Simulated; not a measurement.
**Cd (P6_3/mmc): breakdown of dispersion, smearing and cutoff terms, by script**

Wanted for Cd (P6_3/mmc): a breakdown of dispersion, smearing and cutoff terms.

Computed with the Python package of the program. The levels of theory stand in the script.

## 1. Starting point

It takes space group P6_3/mmc (No. 194, hexagonal). The conventional cell has a = 2.979 Å, b = 2.979 Å, c = 5.618 Å, α = 90.00°, β = 90.00°, γ = 120.00°. Cd (site symmetry -6m2) is surrounded by 12 Cd at 2.98 to 3.29 Å.

The script holds or builds the structure itself.

## 2. The code

terms_cd.py

```python
"""Dispersion, smearing and cutoff parts of the energy of Cd."""

from dataclasses import dataclass
import warnings

import dft as az


@dataclass(frozen=True)
class Options:
    mesh: tuple[int, ...] = (7, 7, 3)
    smearing: str = "Gaussian"
    width_ev: float = 0.01


settings = Options()

warnings.simplefilter("ignore", az.DeckWarning)

cd = (
    az.Lattice.of((2.97887, 0.0, 0.0), (-1.48944, 2.57978, 0.0), (0.0, 0.0, 5.61765))
    .atom("Cd", (1 / 3, 2 / 3, 0.25))
    .atom("Cd", (2 / 3, 1 / 3, 0.75))
)

calc = (
    cd.calculation()
    .kpoints(*settings.mesh, shift=0.5)  # the mesh must be finer for metals
    .occupations(settings.smearing, width=settings.width_ev)
)
with_term = calc.functional("pbesol", dispersion="d4").basis(420).cutoff_correction(670).run().report
without = calc.functional("pbesol").basis(420).run().report
finer = calc.functional("pbesol").basis(670).run().report
removed = az.free_energy_without(with_term, az.EnergyTerm.DISPERSION)
print(f"dispersion term            {with_term['components']['e_disp']:.5f} eV")
print(f"F less dispersion          {removed:.5f} eV, run without it {without['free_energy_ev']:.5f} eV")
print(f"F less smearing term       {az.free_energy_without(without, az.EnergyTerm.SMEARING):.5f} eV")
print(f"estimated gain to 670 eV   {with_term['cutoff_correction']['energy_ev']:.5f} eV, found {finer['free_energy_ev'] - without['free_energy_ev']:.5f} eV")
```

## 3. Launch

Started as:

```bash
$ python terms_cd.py
```

Standard output:

```text
dispersion term            -0.47316 eV
F less dispersion          -16368.03065 eV, run without it -16368.03065 eV
F less smearing term       -16368.03020 eV
estimated gain to 670 eV   -0.00289 eV, found -0.00289 eV
```

Run time: 5.4 s. Hardware: 1 thread of Arm Neoverse V1, shared host; peak memory 0.39 GiB.

Lines on the test bed's own set-up are left out of the output.

## 4. Run by run

From the records of these 3 runs:

```tsv
run	cutoff (eV)	dispersion	energy (eV/atom)	SCF cycles	CPU time (s)
1	420	d4	-8184.2519	6	1.6
2	420	not set	-8184.0153	6	1.1
3	670	not set	-8184.0168	6	2
```

Energies are free energies F = E - TS of the smeared occupations. 

## 5. Outcome

| quantity | value |
| --- | --- |
| dispersion term | -0.47316 eV |
| runs compared | 3 |

In words: All 3 runs converged. The mesh is modest for a metal, so energies can be off by several to tens of meV an atom and pressures by half a GPa or more; differences at equal mesh fare better. The mesh has less symmetry than the crystal, which the program warned of.
